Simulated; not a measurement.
# C₃H₉BrSn: a spread of methods and bases

How do the results and run time of C₃H₉BrSn respond when the settings are drawn wide?

Program: an electronic-structure code, Gaussian basis. Level of theory: the settings change from run to run. These are calculated values, not measurements.

### Step 1. The relaxed structure

The geometry comes from an earlier relaxation with PBE0-D4 in a triple-zeta def2 set; it is a stationary point, not always the lowest conformer. Sn takes a core potential in def2 sets; no spin-orbit term is included.

SMILES `[CH3][Sn]([CH3])([CH3])[Br]`, 14 atoms, charge 0, spin multiplicity 1.

Atoms are counted from 1 here; the program's logs count them from 0.

Bond lengths: C1–Sn2 2.134 Å, C1–H6 1.091 Å, C1–H7 1.090 Å, C1–H8 1.090 Å, Sn2–C3 2.134 Å, Sn2–C4 2.134 Å, Sn2–Br5 2.510 Å, C3–H9 1.090 Å, C3–H10 1.091 Å, C3–H11 1.090 Å, C4–H12 1.091 Å, C4–H13 1.090 Å, C4–H14 1.090 Å. Angles: Sn2–C1–H6 110.1°, Sn2–C1–H7 109.6°, Sn2–C1–H8 109.6°, H6–C1–H7 109.2°, H6–C1–H8 109.2°, H7–C1–H8 109.1°, C1–Sn2–C3 113.3°, C1–Sn2–C4 113.3°, C1–Sn2–Br5 105.3°, C3–Sn2–C4 113.3°, C3–Sn2–Br5 105.3°, C4–Sn2–Br5 105.3°, Sn2–C3–H9 109.6°, Sn2–C3–H10 110.1°, Sn2–C3–H11 109.6°, H9–C3–H10 109.2°, H9–C3–H11 109.1°, H10–C3–H11 109.2° and more.

### Step 2. B97/def2-mTZVP

Options: charge -1, multiplicity 2, restricted open-shell orbitals, atoms shaken by 0.15 Å, high accuracy.

in.yaml reads:

```yaml
crystal:
  periodic: [false, false, false]
  atoms:
    - {symbol: C, position_ang: [-1.800090, 0.866074, 0.323298]}
    - {symbol: Sn, position_ang: [0.330039, 0.493896, -0.353073]}
    - {symbol: C, position_ang: [1.358641, 0.006559, 1.494788]}
    - {symbol: C, position_ang: [0.231329, -1.265208, -1.418115]}
    - {symbol: Br, position_ang: [1.308105, 1.891022, -1.470491]}
    - {symbol: H, position_ang: [-2.586070, 0.301113, 0.907608]}
    - {symbol: H, position_ang: [-1.579845, 1.777033, 0.568974]}
    - {symbol: H, position_ang: [-2.355567, 1.243763, -1.117379]}
    - {symbol: H, position_ang: [2.408182, -0.466751, 1.245059]}
    - {symbol: H, position_ang: [0.747595, -1.052967, 2.352904]}
    - {symbol: H, position_ang: [1.395811, 0.898354, 1.869476]}
    - {symbol: H, position_ang: [-0.236350, -2.770785, -0.632449]}
    - {symbol: H, position_ang: [1.068347, -1.723570, -1.771979]}
    - {symbol: H, position_ang: [-0.362503, -1.322668, -2.487717]}
basis:
  gaussian: {orbitals: def2-mTZVP}
total_charge: -1
magnetization: {spin_polarized: false, initial_magnetization: 1}
hamiltonian: {xc: {name: B97}}
accuracy: high
output: {forces: true}
```

Launch:

```sh
> dft run in.yaml --threads 2 --pin off --events-out ev --progress --plain --max-ram 32768MiB --backend cpu
```

Standard output:

```text
Functional definition: B97
  name "B97"
  cite "Becke, J. Chem. Phys. 107, 8554 (1997) doi:10.1063/1.475007"
  parameter cx = 0.1943
  parameter cx0 = 0.8094
  parameter cx1 = 0.5073
  parameter cx2 = 0.7481
  parameter css0 = 0.1737
  parameter css1 = 2.3487
  parameter css2 = -2.4868
  parameter cos0 = 0.9454
  parameter cos1 = 0.7471
  parameter cos2 = -4.5961
  exchange = spin_sum(e_x_unif_s*poly(b97_u_x, cx0, cx1, cx2)) + cx*exact_x
  correlation = spin_sum(e_c_pw_same_spin*poly(b97_u_same, css0, css1, css2))
      + integral(e_c_pw_opposite_spin*poly(b97_u_opposite, cos0, cos1, cos2))
3303 factors; integrals over basis functions are off by at most 1.9e-8 eV
mean field evaluation 1: about -79108.2129 eV, gradient 7.5e1 eV
mean field evaluation 2: about -79108.3904 eV, gradient 7.5e1 eV
mean field evaluation 4: about -79121.1605 eV, gradient 2.3e1 eV
mean field evaluation 8: about -79123.3838 eV, gradient 1.3e0 eV
mean field evaluation 16: about -79123.4085 eV, gradient 4.9e-2 eV
mean field evaluation 32: about -79123.4085 eV, gradient 3.6e-7 eV
mean field evaluation 64: about -79122.6766 eV, gradient 1.2e1 eV
mean field -79123.40847622 eV, -2907.7316297286 hartree, gradient 2.9e-8 eV, S^2 0.750000; 6 other end points of the search recorded, 0 dependent functions left out
the calculation of the forces begins
reference -79123.40848006 eV, -2907.7316298697 hartree; 43, 42 occupied and 113, 114 virtual orbitals, 3303 factors
Total energy: -79123.40848006 eV, -2907.7316298697 hartree
Atom 0 at    -1.800090     0.866074     0.323298 Å, force    -1.747431    -3.915172    -5.467243 eV/Å
Atom 1 at     0.330039     0.493896    -0.353073 Å, force    -8.492494   -11.649383     8.857146 eV/Å
Atom 2 at     1.358641     0.006559     1.494788 Å, force     0.180860    -8.803316    -1.262400 eV/Å
Atom 3 at     0.231329    -1.265208    -1.418115 Å, force    -4.091459    -2.546957    -2.126779 eV/Å
Atom 4 at     1.308105     1.891022    -1.470491 Å, force     7.450959    11.178065    -8.382666 eV/Å
Atom 5 at    -2.586070     0.301113     0.907608 Å, force     1.119957     0.449858    -0.595890 eV/Å
Atom 6 at    -1.579845     1.777033     0.568974 Å, force     0.052577     5.689103     2.292871 eV/Å
Atom 7 at    -2.355567     1.243763    -1.117379 Å, force     1.013027    -1.047925     3.451096 eV/Å
Atom 8 at     2.408182    -0.466751     1.245059 Å, force    -1.739557     1.105055     0.606208 eV/Å
Atom 9 at     0.747595    -1.052967     2.352904 Å, force     1.468901     3.222765    -2.313683 eV/Å
Atom 10 at     1.395811     0.898354     1.869476 Å, force     0.689577     5.014633     3.535605 eV/Å
Atom 11 at    -0.236350    -2.770785    -0.632449 Å, force     0.339076     1.816782    -0.751863 eV/Å
Atom 12 at     1.068347    -1.723570    -1.771979 Å, force     3.255971    -1.046069    -0.438062 eV/Å
Atom 13 at    -0.362503    -1.322668    -2.487717 Å, force     0.500035     0.532558     2.595659 eV/Å
Dipole moment:     0.626995     1.294739    -0.142628 e Å
```

It took 2.2 min on 2 threads of AMD EPYC 7R13, shared host; peak memory 1.9 GiB.

Largest force 16.920 eV/Å.

### Step 3. B2GP-PLYP/STO-3G

This run has a grid of angular degree 47.

in.yaml reads:

```yaml
crystal:
  periodic: [false, false, false]
  atoms:
    - {symbol: C, position_ang: [-1.824554, 0.958234, 0.176330]}
    - {symbol: Sn, position_ang: [0.157157, 0.258788, -0.195643]}
    - {symbol: C, position_ang: [1.341920, 0.097118, 1.572124]}
    - {symbol: C, position_ang: [0.220618, -1.489506, -1.418022]}
    - {symbol: Br, position_ang: [1.248745, 2.060293, -1.560963]}
    - {symbol: H, position_ang: [-2.374985, 0.228216, 0.772237]}
    - {symbol: H, position_ang: [-1.782745, 1.903884, 0.716324]}
    - {symbol: H, position_ang: [-2.341565, 1.111382, -0.770691]}
    - {symbol: H, position_ang: [2.364643, -0.166475, 1.303526]}
    - {symbol: H, position_ang: [0.933261, -0.672492, 2.229171]}
    - {symbol: H, position_ang: [1.346398, 1.051942, 2.097370]}
    - {symbol: H, position_ang: [-0.230942, -2.332333, -0.891955]}
    - {symbol: H, position_ang: [1.256111, -1.729627, -1.658205]}
    - {symbol: H, position_ang: [-0.326861, -1.308821, -2.342804]}
basis:
  gaussian: {orbitals: STO-3G, final_grid: {core_spheres: 20, valence_spheres: 16, degree: 47}}
hamiltonian: {xc: {name: B2GP-PLYP}}
output: {forces: true}
```

Launched as before.

Standard output:

```text
Functional definition: B2GP-PLYP
  name "B2GP-PLYP"
  cite "Karton, Tarnopolsky, Lamère, Schatz & Martin, J. Phys. Chem. A 112, 12868 (2008) doi:10.1021/jp801805p"
  cite "Becke, Phys. Rev. A 38, 3098 (1988) doi:10.1103/PhysRevA.38.3098"
  cite "Lee, Yang & Parr, Phys. Rev. B 37, 785 (1988) doi:10.1103/PhysRevB.37.785"
  parameter a = 0.65
  parameter c = 0.36
  exchange = (1 - a)*b88_x + a*exact_x
  correlation = (1 - c)*lyp_c + c*(mp2_os + mp2_ss)
872 factors; integrals over basis functions are off by at most 2.7e-5 eV
mean field evaluation 1: about -234788.8209 eV, gradient 1.2e1 eV
mean field evaluation 2: about -234788.8348 eV, gradient 1.2e1 eV
mean field evaluation 4: about -234789.7031 eV, gradient 5.0e-1 eV
mean field evaluation 8: about -234789.7051 eV, gradient 9.4e-4 eV
mean field -234789.70511654 eV, -8628.3625168548 hartree, gradient 4.8e-6 eV, S^2 0.000000; 0 other end points of the search recorded, 0 dependent functions left out
30 core orbitals not correlated: weight in the atoms' cores, before any rotation towards them, 1.000 or more for the frozen orbitals, at most 0.000 for the correlated occupied ones
reference -234789.70523836 eV, -8628.3625213317 hartree; 26, 26 occupied and 13, 13 virtual orbitals, 872 factors
second order -6.27757289 eV of doubles, -0.00000000 eV of singles
the calculation of the forces begins
Total energy: -234791.96516461 eV, -8628.4455720892 hartree
Atom 0 at    -1.824554     0.958234     0.176330 Å, force     1.086346    -0.528125    -0.127176 eV/Å
Atom 1 at     0.157157     0.258788    -0.195643 Å, force     0.367813     0.607481    -0.460486 eV/Å
Atom 2 at     1.341920     0.097118     1.572124 Å, force    -0.765096    -0.024631    -0.943298 eV/Å
Atom 3 at     0.220618    -1.489506    -1.418022 Å, force    -0.109143     0.902895     0.805058 eV/Å
Atom 4 at     1.248745     2.060293    -1.560963 Å, force    -0.335527    -0.553834     0.419724 eV/Å
Atom 5 at    -2.374985     0.228216     0.772237 Å, force    -0.267899     0.072787     0.061905 eV/Å
Atom 6 at    -1.782745     1.903884     0.716324 Å, force    -0.233538     0.149428     0.092694 eV/Å
Atom 7 at    -2.341565     1.111382    -0.770691 Å, force    -0.278073     0.086272    -0.025829 eV/Å
Atom 8 at     2.364643    -0.166475     1.303526 Å, force     0.215672    -0.047875     0.191581 eV/Å
Atom 9 at     0.933261    -0.672492     2.229171 Å, force     0.142824    -0.038848     0.242808 eV/Å
Atom 10 at     1.346398     1.051942     2.097370 Å, force     0.134379     0.049366     0.254971 eV/Å
Atom 11 at    -0.230942    -2.332333    -0.891955 Å, force    -0.002460    -0.244697    -0.144906 eV/Å
Atom 12 at     1.256111    -1.729627    -1.658205 Å, force     0.085423    -0.232129    -0.156300 eV/Å
Atom 13 at    -0.326861    -1.308821    -2.342804 Å, force    -0.040720    -0.198089    -0.210747 eV/Å
Dipole moment:    -0.264751    -0.437008     0.331228 e Å
```

Wall time 7.5 s (2 threads of AMD EPYC 7R13, shared host).

Largest force 1.215 eV/Å, dipole 2.92 D.

### Step 4. SVWN5/def2-mTZVP

Set apart from the defaults: the search for lower states set to full.

in.yaml: that of step 3 with these lines changed.

```diff
@@ -18,4 +18,5 @@
 basis:
-  gaussian: {orbitals: STO-3G, final_grid: {core_spheres: 20, valence_spheres: 16, degree: 47}}
-hamiltonian: {xc: {name: B2GP-PLYP}}
+  gaussian: {orbitals: def2-mTZVP}
+hamiltonian: {xc: {name: SVWN5}}
+scf: {lower_state_search: full}
 output: {forces: true}
```

Same command.

Standard output:

```text
Functional definition: SVWN5
  name "SVWN5"
  cite "Dirac, Proc. Camb. Phil. Soc. 26, 376 (1930) doi:10.1017/S0305004100016108"
  cite "Slater, Phys. Rev. 81, 385 (1951) doi:10.1103/PhysRev.81.385"
  cite "Vosko, Wilk & Nusair, Can. J. Phys. 58, 1200 (1980) doi:10.1139/p80-159"
  exchange = slater_x
  correlation = vwn5_c
1691 factors; their error is unknown
mean field evaluation 1: about -78974.1361 eV, gradient 1.1e2 eV
mean field evaluation 2: about -78933.3920 eV, gradient 1.5e2 eV
mean field evaluation 4: about -79000.9186 eV, gradient 1.4e1 eV
mean field evaluation 8: about -79001.3950 eV, gradient 3.0e-1 eV
mean field evaluation 16: about -79001.2948 eV, gradient 4.5e-3 eV
mean field -79001.29479717 eV, -2903.2440347951 hartree, gradient 9.0e-6 eV, S^2 0.000000; 0 other end points of the search recorded, 0 dependent functions left out
the calculation of the forces begins
reference -79001.29484553 eV, -2903.2440365724 hartree; 42, 42 occupied and 114, 114 virtual orbitals, 1691 factors
Total energy: -79001.29484553 eV, -2903.2440365724 hartree
Atom 0 at    -1.824554     0.958234     0.176330 Å, force     0.375084    -0.125969    -0.073816 eV/Å
Atom 1 at     0.157157     0.258788    -0.195643 Å, force    -0.044584    -0.073509     0.055660 eV/Å
Atom 2 at     1.341920     0.097118     1.572124 Å, force    -0.219166     0.035703    -0.335786 eV/Å
Atom 3 at     0.220618    -1.489506    -1.418022 Å, force    -0.008817     0.333348     0.225266 eV/Å
Atom 4 at     1.248745     2.060293    -1.560963 Å, force    -0.012382    -0.020459     0.015486 eV/Å
Atom 5 at    -2.374985     0.228216     0.772237 Å, force    -0.152000    -0.190159     0.158476 eV/Å
Atom 6 at    -1.782745     1.903884     0.716324 Å, force     0.003382     0.257602     0.140221 eV/Å
Atom 7 at    -2.341565     1.111382    -0.770691 Å, force    -0.143578     0.049205    -0.250922 eV/Å
Atom 8 at     2.364643    -0.166475     1.303526 Å, force     0.278588    -0.065092    -0.064985 eV/Å
Atom 9 at     0.933261    -0.672492     2.229171 Å, force    -0.103739    -0.203524     0.179319 eV/Å
Atom 10 at     1.346398     1.051942     2.097370 Å, force     0.010710     0.255436     0.143850 eV/Å
Atom 11 at    -0.230942    -2.332333    -0.891955 Å, force    -0.118904    -0.228267     0.134548 eV/Å
Atom 12 at     1.256111    -1.729627    -1.658205 Å, force     0.275831    -0.067592    -0.073586 eV/Å
Atom 13 at    -0.326861    -1.308821    -2.342804 Å, force    -0.140426     0.043278    -0.253731 eV/Å
Dipole moment:    -0.304857    -0.503174     0.381364 e Å
```

Wall time 2.2 s (2 threads of AMD EPYC 7R13, shared host).

Largest force 0.403 eV/Å, dipole 3.37 D.

### Step 5. rPW86-PBE/def2-TZVPD

Set apart from the defaults: relativity set to scalar, high accuracy, the search for lower states set to full.

in.yaml: that of step 4 with these lines changed.

```diff
@@ -18,4 +18,5 @@
 basis:
-  gaussian: {orbitals: def2-mTZVP}
-hamiltonian: {xc: {name: SVWN5}}
+  gaussian: {orbitals: def2-TZVPD}
+hamiltonian: {xc: {name: rPW86-PBE}, pseudopotentials: {relativity: scalar}}
+accuracy: high
 scf: {lower_state_search: full}
```

Launch:

```sh
> dft run in.yaml --threads 2 --pin off --events-out ev --progress --plain --max-ram 32768MiB --backend cuda --devices 0, --max-vram 18GiB
```

Standard output:

```text
Functional definition: rPW86-PBE
  name "rPW86-PBE"
  cite "Murray, Lee & Langreth, J. Chem. Theory Comput. 5, 2754 (2009) doi:10.1021/ct900365q"
  cite "Perdew, Burke & Ernzerhof, Phys. Rev. Lett. 77, 3865 (1996) doi:10.1103/PhysRevLett.77.3865"
  parent pbe
  exchange = rpw86_x
  correlation = pbe_c
5132 factors; integrals over basis functions are off by at most 6.1e-9 eV
mean field evaluation 1: about -79821.3500 eV, gradient 1.1e2 eV
mean field evaluation 2: about -79821.3455 eV, gradient 1.1e2 eV
mean field evaluation 4: about -79848.1768 eV, gradient 2.2e1 eV
mean field evaluation 8: about -79849.4531 eV, gradient 3.5e-1 eV
mean field evaluation 16: about -79849.4519 eV, gradient 5.0e-5 eV
mean field evaluation 32: about -79813.2192 eV, gradient 9.2e1 eV
mean field -79849.45194194 eV, -2934.4132349638 hartree, gradient 8.9e-8 eV, S^2 0.000000; 0 other end points of the search recorded, 0 dependent functions left out
the calculation of the forces begins
reference -79849.45196398 eV, -2934.4132357737 hartree; 42, 42 occupied and 263, 263 virtual orbitals, 5132 factors
Total energy: -79849.45196398 eV, -2934.4132357737 hartree
Relativity: scalar
Atom 0 at    -1.824554     0.958234     0.176330 Å, force    -0.383415     0.126284     0.076811 eV/Å
Atom 1 at     0.157157     0.258788    -0.195643 Å, force    -0.000833    -0.001164     0.000888 eV/Å
Atom 2 at     1.341920     0.097118     1.572124 Å, force     0.221954    -0.038305     0.343514 eV/Å
Atom 3 at     0.220618    -1.489506    -1.418022 Å, force     0.007707    -0.341744    -0.228059 eV/Å
Atom 4 at     1.248745     2.060293    -1.560963 Å, force     0.216943     0.358158    -0.271493 eV/Å
Atom 5 at    -2.374985     0.228216     0.772237 Å, force    -0.075408    -0.073619     0.067539 eV/Å
Atom 6 at    -1.782745     1.903884     0.716324 Å, force    -0.008576     0.104564     0.062624 eV/Å
Atom 7 at    -2.341565     1.111382    -0.770691 Å, force    -0.069205     0.018613    -0.098910 eV/Å
Atom 8 at     2.364643    -0.166475     1.303526 Å, force     0.116872    -0.031811    -0.016974 eV/Å
Atom 9 at     0.933261    -0.672492     2.229171 Å, force    -0.034920    -0.084671     0.085155 eV/Å
Atom 10 at     1.346398     1.051942     2.097370 Å, force     0.006232     0.100573     0.069235 eV/Å
Atom 11 at    -0.230942    -2.332333    -0.891955 Å, force    -0.048646    -0.105134     0.047238 eV/Å
Atom 12 at     1.256111    -1.729627    -1.658205 Å, force     0.111484    -0.038893    -0.031453 eV/Å
Atom 13 at    -0.326861    -1.308821    -2.342804 Å, force    -0.060189     0.007150    -0.106116 eV/Å
Dipole moment:    -0.294832    -0.486648     0.368845 e Å
```

Run time: 13 s. Hardware: 1 × H100 (card shared with other runs) with 2 threads of AMD EPYC 7R13, shared host; peak host memory 1.5 GiB.

Largest force 0.499 eV/Å, dipole 3.26 D.

### Step 6. LC-wPBE/def2-TZVPP

Options: unrestricted orbitals.

in.yaml: that of step 5 with these lines changed.

```diff
@@ -18,6 +18,5 @@
 basis:
-  gaussian: {orbitals: def2-TZVPD}
-hamiltonian: {xc: {name: rPW86-PBE}, pseudopotentials: {relativity: scalar}}
-accuracy: high
-scf: {lower_state_search: full}
+  gaussian: {orbitals: def2-TZVPP}
+magnetization: {spin_polarized: true, initial_magnetization: 0}
+hamiltonian: {xc: {name: LC-wPBE}}
 output: {forces: true}
```

Launched as before.

Standard output:

```text
Functional definition: LC-wPBE
  name "LC-wPBE"
  cite "Vydrov & Scuseria, J. Chem. Phys. 125, 234109 (2006) doi:10.1063/1.2409292"
  cite "Heyd & Scuseria, J. Chem. Phys. 120, 7274 (2004) doi:10.1063/1.1668634"
  cite "Ernzerhof & Perdew, J. Chem. Phys. 109, 3313 (1998) doi:10.1063/1.476928"
  cite "Perdew, Burke & Ernzerhof, Phys. Rev. Lett. 77, 3865 (1996) doi:10.1103/PhysRevLett.77.3865"
  parent pbe
  parameter omega = 0.4/bohr
  exchange = pbe_x_sr(omega) + exact_x_lr(omega)
  correlation = pbe_c
1835 factors; their error is unknown
581 factors; integrals over basis functions are off by at most 2.7e-5 eV
mean field evaluation 1: about -79121.7982 eV, gradient 3.9e1 eV
mean field evaluation 2: about -79125.1992 eV, gradient 2.8e1 eV
mean field evaluation 4: about -79128.3988 eV, gradient 8.6e-1 eV
mean field evaluation 8: about -79128.3538 eV, gradient 3.7e-1 eV
mean field evaluation 16: about -79128.3541 eV, gradient 1.7e-5 eV
mean field -79128.35406919 eV, -2907.9133769179 hartree, gradient 1.7e-5 eV, S^2 0.000000; 0 other end points of the search recorded, 0 dependent functions left out
the calculation of the forces begins
reference -79128.35406920 eV, -2907.9133769182 hartree; 42, 42 occupied and 275, 275 virtual orbitals, 1835 factors
Total energy: -79128.35406920 eV, -2907.9133769182 hartree
Atom 0 at    -1.824554     0.958234     0.176330 Å, force     0.274818    -0.102542    -0.048620 eV/Å
Atom 1 at     0.157157     0.258788    -0.195643 Å, force     0.011438     0.018832    -0.014342 eV/Å
Atom 2 at     1.341920     0.097118     1.572124 Å, force    -0.168882     0.018101    -0.244378 eV/Å
Atom 3 at     0.220618    -1.489506    -1.418022 Å, force    -0.011632     0.240375     0.174790 eV/Å
Atom 4 at     1.248745     2.060293    -1.560963 Å, force    -0.123062    -0.203009     0.153815 eV/Å
Atom 5 at    -2.374985     0.228216     0.772237 Å, force     0.026229     0.062880    -0.043398 eV/Å
Atom 6 at    -1.782745     1.903884     0.716324 Å, force    -0.018323    -0.063740    -0.036749 eV/Å
Atom 7 at    -2.341565     1.111382    -0.770691 Å, force     0.022653    -0.005564     0.072216 eV/Å
Atom 8 at     2.364643    -0.166475     1.303526 Å, force    -0.065536     0.018230     0.033264 eV/Å
Atom 9 at     0.933261    -0.672492     2.229171 Å, force     0.041915     0.058778    -0.036464 eV/Å
Atom 10 at     1.346398     1.051942     2.097370 Å, force     0.009020    -0.070987    -0.024882 eV/Å
Atom 11 at    -0.230942    -2.332333    -0.891955 Å, force     0.035645     0.051140    -0.051489 eV/Å
Atom 12 at     1.256111    -1.729627    -1.658205 Å, force    -0.075231     0.004070     0.008159 eV/Å
Atom 13 at    -0.326861    -1.308821    -2.342804 Å, force     0.040949    -0.026562     0.058078 eV/Å
Dipole moment:    -0.311543    -0.514221     0.389739 e Å
```

Run time: 7.5 s. Hardware: 1 × H100 (card shared with other runs) with 2 threads of AMD EPYC 7R13, shared host; peak host memory 0.94 GiB.

Largest force 0.298 eV/Å, dipole 3.44 D, ⟨S²⟩ 0.000.

(Part 1 of 2 ends here.)
